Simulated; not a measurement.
# CoCl+ (quartet): one geometry, many settings

What do other methods and options give for CoCl+ (quartet) at this geometry, and how long do they take?

Computed with an electronic-structure code, Gaussian basis. Level: the settings change from run to run.

16 further runs of the same task are left out: 3 for a known fault of the program, 5 that didn't finish, 8 set aside as unsound or not needed. Runs told in other sessions of the task aren't counted.

## 1. The system

The geometry is a PBE0/def2-TZVP stationary point (not a proven minimum) of the parent state, kept for this charge and spin.

2 atoms, charge 1, spin multiplicity 4.

Atoms are counted from 1 here; the program's logs count them from 0.

Bond lengths: Co1–Cl2 2.092 Å.

## 2. MP2 on ROHF/cc-pVDZ

Contents of in.yaml:

```yaml
crystal:
  periodic: [false, false, false]
  atoms:
    - {symbol: Co, position_ang: [0.000000, 0.000000, 0.000000]}
    - {symbol: Cl, position_ang: [0.000000, 0.000000, 2.092400]}
basis:
  gaussian: {orbitals: cc-pVDZ}
total_charge: 1
magnetization: {spin_polarized: false, initial_magnetization: 3}
correlation: {method: mp2, electrons: outside_noble_gas}
accuracy: high
scf: {lower_state_search: off}
output: {forces: true}
```

Command:

```console
dft run in.yaml --threads 1 --pin off --events-out ev --progress --plain --max-ram 2393MiB
```

The program printed:

```text
Functional definition: HF
  name "HF"
  cite "Fock, Z. Phys. 61, 126 (1930) doi:10.1007/BF01340294"
  parent pbe
  exchange = exact_x
  correlation = 0
these checks for a lower state are left out or cut short: starts, cluster_reference, orbital_swaps, neighbouring_geometries, increment
1246 factors; integrals over basis functions are off by at most 4.1e-9 eV
mean field evaluation 1: about -50015.6619 eV, gradient 2.0e2 eV
mean field evaluation 2: about -50015.7057 eV, gradient 2.0e2 eV
mean field evaluation 4: about -50043.5323 eV, gradient 1.4e2 eV
mean field evaluation 8: about -50084.8413 eV, gradient 2.2e1 eV
mean field evaluation 16: about -50087.1295 eV, gradient 2.3e-1 eV
mean field evaluation 32: about -50087.1301 eV, gradient 2.8e-4 eV
mean field -50087.77136242 eV, -1840.6916468582 hartree, gradient 9.2e-8 eV, S^2 3.750000; 0 other end points of the search recorded, 0 dependent functions left out
14 core orbitals not correlated: weight in the atoms' cores, before any rotation towards them, 1.000 or more for the frozen orbitals, at most 0.000 for the correlated occupied ones
reference -50087.77136242 eV, -1840.6916468582 hartree; 9, 6 occupied and 38, 41 virtual orbitals, 1246 factors
second order -8.86205775 eV of doubles, -0.04167916 eV of singles
the calculation of the forces begins
Total energy: -50096.67509933 eV, -1841.0188531543 hartree
Atom 0 at     0.000000     0.000000     0.000000 Å, force    -0.000000    -0.000000     0.273774 eV/Å
Atom 1 at     0.000000     0.000000     2.092400 Å, force     0.000000     0.000000    -0.273774 eV/Å
Dipole moment:     0.000000     0.000000    -1.477930 e Å
Checks for a lower state left out: starts, cluster_reference, orbital_swaps, neighbouring_geometries, increment
```

Wall time 5.5 s (1 thread of Intel Xeon 6975P-C, shared host).

## 3. NEVPT2(7,5)/def2-SVP

Contents of in.yaml:

```yaml
crystal:
  periodic: [false, false, false]
  atoms:
    - {symbol: Co, position_ang: [0.000000, 0.000000, 0.000000]}
    - {symbol: Cl, position_ang: [0.000000, 0.000000, 2.092400]}
basis:
  gaussian: {orbitals: def2-SVP}
total_charge: 1
magnetization: {spin_polarized: false, initial_magnetization: 3}
correlation: {method: sc_nevpt2, electrons: outside_noble_gas, active_space: {window: {electrons: 7, orbitals: 5}, states: [{multiplicity: 4, weights: [1, 1, 0.5]}]}}
scf: {lower_state_search: off}
output: {forces: true}
```

Same command.

The program printed, cut to the lines that bear on the results:

```text
Functional definition: HF
  name "HF"
  cite "Fock, Z. Phys. 61, 126 (1930) doi:10.1007/BF01340294"
  parent pbe
[...]
825 factors; integrals over basis functions are off by at most 1.9e-7 eV
[...]
mean field -50077.29562281 eV, -1840.3066705282 hartree, gradient 2.3e-6 eV, S^2 3.750000; 0 other end points of the search recorded, 0 dependent functions left out
reference -50077.29562281 eV, -1840.3066705282 hartree; 23, 20 occupied and 26, 29 virtual orbitals, 825 factors
state -50077.92425028 eV, -1840.3297721616 hartree
state -50077.92425028 eV, -1840.3297721616 hartree
state -50077.77866247 eV, -1840.3244219084 hartree
state -50077.92425028 eV, -1840.3297721616 hartree; corrected -50084.88038204 eV, -1840.5854052889 hartree
state -50077.92425028 eV, -1840.3297721616 hartree; corrected -50084.88038204 eV, -1840.5854052889 hartree
state -50077.77866247 eV, -1840.3244219084 hartree; corrected -50084.71394869 eV, -1840.5792889761 hartree
[...]
Total energy: -50084.84709537 eV, -1840.5841820263 hartree
Atom 0 at     0.000000     0.000000     0.000000 Å, force     0.000000    -0.000000    -0.057264 eV/Å
Atom 1 at     0.000000     0.000000     2.092400 Å, force    -0.000000    -0.000000     0.057264 eV/Å
Dipole moment:    -0.000000    -0.000000    -1.555740 e Å
Checks for a lower state left out: stability, starts, cluster_reference, orbital_swaps, neighbouring_geometries, increment
```

Wall time 1.9 s (1 thread of Intel Xeon 6975P-C, shared host).

From the report: 3 determinants; active occupations (of the averaged states) 1.54, 1.54, 1.46, 1.46, 1.00.

## 4. NEVPT2(5,5)/STO-3G

Contents of in.yaml:

```yaml
crystal:
  periodic: [false, false, false]
  atoms:
    - {symbol: Co, position_ang: [0.000000, 0.000000, 0.000000]}
    - {symbol: Cl, position_ang: [0.000000, 0.000000, 2.092400]}
basis:
  gaussian: {orbitals: STO-3G}
total_charge: 1
magnetization: {spin_polarized: false, initial_magnetization: 3}
correlation: {method: sc_nevpt2, electrons: all, active_space: {window: {electrons: 5, orbitals: 5}}}
```

The command is unchanged.

The program printed, cut to the lines that bear on the results:

```text
Functional definition: HF
  name "HF"
  cite "Fock, Z. Phys. 61, 126 (1930) doi:10.1007/BF01340294"
  parent pbe
[...]
244 factors; integrals over basis functions are off by at most 6.0e-4 eV
[...]
a density is far from that of the atoms, so the factors are made again for it
257 factors; integrals over basis functions are off by at most 2.3e-5 eV
[...]
mean field -49544.09219113 eV, -1820.7118058320 hartree, gradient 2.8e-6 eV, S^2 3.750000; 29 other end points of the search recorded, 0 dependent functions left out
reference -49544.01997157 eV, -1820.7091518122 hartree; 23, 20 occupied and 4, 7 virtual orbitals, 257 factors
state -49548.62030179 eV, -1820.8782108298 hartree
state -49548.62030179 eV, -1820.8782108298 hartree; corrected -49549.80127812 eV, -1820.9216109092 hartree
state -49544.24517109 eV, -1820.7174277420 hartree
state -49544.24517109 eV, -1820.7174277420 hartree; corrected -49545.63841161 eV, -1820.7686283869 hartree
state -49548.62030179 eV, -1820.8782108298 hartree; corrected -49549.80127812 eV, -1820.9216109092 hartree
Total energy: -49549.80127812 eV, -1820.9216109092 hartree
```

It took 7.5 s on 1 thread of Intel Xeon 6975P-C, shared host.

From the report: 7 determinants; active occupations 1.00, 1.00, 1.00, 1.00, 1.00.

## 5. CCSDT(Q)/B on ROHF/6-31G

Contents of in.yaml:

```yaml
crystal:
  periodic: [false, false, false]
  atoms:
    - {symbol: Co, position_ang: [0.000000, 0.000000, 0.000000]}
    - {symbol: Cl, position_ang: [0.000000, 0.000000, 2.092400]}
basis:
  gaussian: {orbitals: 6-31G}
total_charge: 1
magnetization: {spin_polarized: false, initial_magnetization: 3}
correlation: {method: ccsdt_q_b, electrons: outside_noble_gas}
scf: {omitted_lower_state_checks: [cluster_reference]}
```

The command is unchanged.

The program printed, cut to the lines that bear on the results:

```text
Functional definition: HF
  name "HF"
  cite "Fock, Z. Phys. 61, 126 (1930) doi:10.1007/BF01340294"
  parent pbe
[...]
728 factors; integrals over basis functions are off by at most 1.1e-7 eV
[...]
mean field -50080.62282215 eV, -1840.4289428485 hartree, gradient 1.2e-8 eV, S^2 3.750000; 19 other end points of the search recorded, 0 dependent functions left out
14 core orbitals not correlated: weight in the atoms' cores, before any rotation towards them, 1.000 or more for the frozen orbitals, at most 0.000 for the correlated occupied ones
reference -50080.62282215 eV, -1840.4289428485 hartree; 9, 6 occupied and 19, 22 virtual orbitals, 728 factors
second order -3.74919725 eV of doubles, -0.03425792 eV of singles
cycle   1  -3.81129800 eV  change   -2.7e-2 eV  update   9.4e-2
[...]
cycle  57  -4.22516282 eV  change    1.2e-8 eV  update   1.7e-7
perturbative correction -0.02007531 eV, -0.0007377539 hartree
WARN: these amplitudes may be one of several solutions (largest doubles amplitude 0.65, level shift 0.00 eV)
Total energy: -50084.86806028 eV, -1840.5849524723 hartree
Checks for a lower state left out: cluster_reference
```

Run time: 18 s. Hardware: 1 thread of Intel Xeon 6975P-C, shared host; peak memory 0.35 GiB.

From the report: correlation -4.2452 eV; T1 0.062; largest double amplitude 0.65. The report flags that the cluster equations may have other roots.

## 6. CASSCF(5,8)/def2-SVP

Contents of in.yaml:

```yaml
crystal:
  periodic: [false, false, false]
  atoms:
    - {symbol: Co, position_ang: [0.000000, 0.000000, 0.000000]}
    - {symbol: Cl, position_ang: [0.000000, 0.000000, 2.092400]}
basis:
  gaussian: {orbitals: def2-SVP, fitting: {mean_field: def2-universal-jkfit}}
total_charge: 1
magnetization: {spin_polarized: false, initial_magnetization: 3}
correlation: {active_space: {window: {electrons: 5, orbitals: 8}}}
accuracy: high
scf: {lower_state_search: full}
output: {forces: true}
```

The command is unchanged.

The program printed, cut to the lines that bear on the results:

```text
Functional definition: HF
  name "HF"
  cite "Fock, Z. Phys. 61, 126 (1930) doi:10.1007/BF01340294"
  parent pbe
[...]
392 factors; integrals over basis functions are off by at most 7.1e-2 eV
[...]
mean field -50077.90901998 eV, -1840.3292124584 hartree, gradient 2.1e-8 eV, S^2 3.750000; 28 other end points of the search recorded, 0 dependent functions left out
reference -50077.90901998 eV, -1840.3292124584 hartree; 23, 20 occupied and 26, 29 virtual orbitals, 392 factors
state -50078.80529933 eV, -1840.3621501171 hartree
[...]
the orbitals are reached from a further start. From the first start the search ends at -50078.42869236 eV, -1840.3483100659 hartree
[...]
Total energy: -50078.80529933 eV, -1840.3621501171 hartree
Atom 0 at     0.000000     0.000000     0.000000 Å, force    -0.000000     0.000000    -0.899085 eV/Å
Atom 1 at     0.000000     0.000000     2.092400 Å, force     0.000000    -0.000000     0.899085 eV/Å
Dipole moment:    -0.005266    -0.001644    -1.753081 e Å
```

Run time: 29 s. Hardware: 1 thread of Intel Xeon 6975P-C, shared host.

From the report: 560 determinants; active occupations 1.99, 1.00, 1.00, 1.00, 0.01, 0.00, 0.00, 0.00.

## 7. BCCD(T)/def2-SVP

Contents of in.yaml:

```yaml
crystal:
  periodic: [false, false, false]
  atoms:
    - {symbol: Co, position_ang: [0.000000, 0.000000, 0.000000]}
    - {symbol: Cl, position_ang: [0.000000, 0.000000, 2.092400]}
basis:
  gaussian: {orbitals: def2-SVP}
total_charge: 1
magnetization: {spin_polarized: false, initial_magnetization: 3}
hamiltonian: {xc: {name: r2SCAN}}
correlation: {method: bccd_t, electrons: outside_noble_gas}
scf: {lower_state_search: light}
```

Launched as before.

The program printed, cut to the lines that bear on the results:

```text
Functional definition: r2SCAN
  name "r2SCAN"
  cite "Furness, Kaplan, Ning, Perdew & Sun, J. Phys. Chem. Lett. 11, 8208 (2020) doi:10.1021/acs.jpclett.0c02405"
  cite "Furness, Kaplan, Ning, Perdew & Sun, J. Phys. Chem. Lett. 11, 9248 (2020) doi:10.1021/acs.jpclett.0c03077"
  parent r2scan
[...]
496 factors; integrals over basis functions are off by at most 9.3e-4 eV
[...]
mean field -50131.46797160 eV, -1842.2974676267 hartree, gradient 7.5e-6 eV, S^2 3.750000; 12 other end points of the search recorded, 0 dependent functions left out
[...]
14 core orbitals not correlated: weight in the atoms' cores, before any rotation towards them, 1.000 or more for the frozen orbitals, at most 0.000 for the correlated occupied ones
reference -50075.71257383 eV, -1840.2484945512 hartree; 9, 6 occupied and 26, 29 virtual orbitals, 496 factors
second order -9.79343556 eV of doubles, -1.23641823 eV of singles
cycle   1  -8.83153956 eV  change     2.1e0 eV  update   2.6e-1
[...]
cycle  14  -9.89027737 eV  change   -9.3e-6 eV  update   1.2e-5
perturbative correction -0.30824577 eV, -0.0113278233 hartree
Total energy: -50085.91109697 eV, -1840.6232833639 hartree
```

Wall time 74 s (1 thread of Intel Xeon 6975P-C, shared host).

From the report: correlation -10.1985 eV; largest double amplitude 0.03.

## 8. The runs in one table

 † marks a result that the program doubts.

```
                                        level         correlated  functions  energy (eV)   time
                          MP2 on ROHF/cc-pVDZ  outside noble gas         61  -50096.6751  5.5 s
NEVPT2(7,5)/def2-SVP (mean of several states)  outside noble gas         49  -50084.8471  1.9 s
                           NEVPT2(5,5)/STO-3G                all         27  -49549.8013  7.5 s
                   CCSDT(Q)/B on ROHF/6-31G †  outside noble gas         42  -50084.8681   18 s
                         CASSCF(5,8)/def2-SVP                            49  -50078.8053   29 s
        BCCD(T)/def2-SVP (on r2SCAN orbitals)  outside noble gas         49  -50085.9111   74 s
```

## 9. Outcome

```
quantity                                                 value
    runs                                                     6
quickest  NEVPT2(7,5)/def2-SVP (mean of several states), 1.9 s
 slowest           BCCD(T)/def2-SVP (on r2SCAN orbitals), 74 s
```

Total energies in different bases, with other cores or another treatment of relativity can't be set against each other. BCCD(T)/def2-SVP (on r2SCAN orbitals) took 39 times as long as NEVPT2(7,5)/def2-SVP (mean of several states); the jobs differ in more than the method.
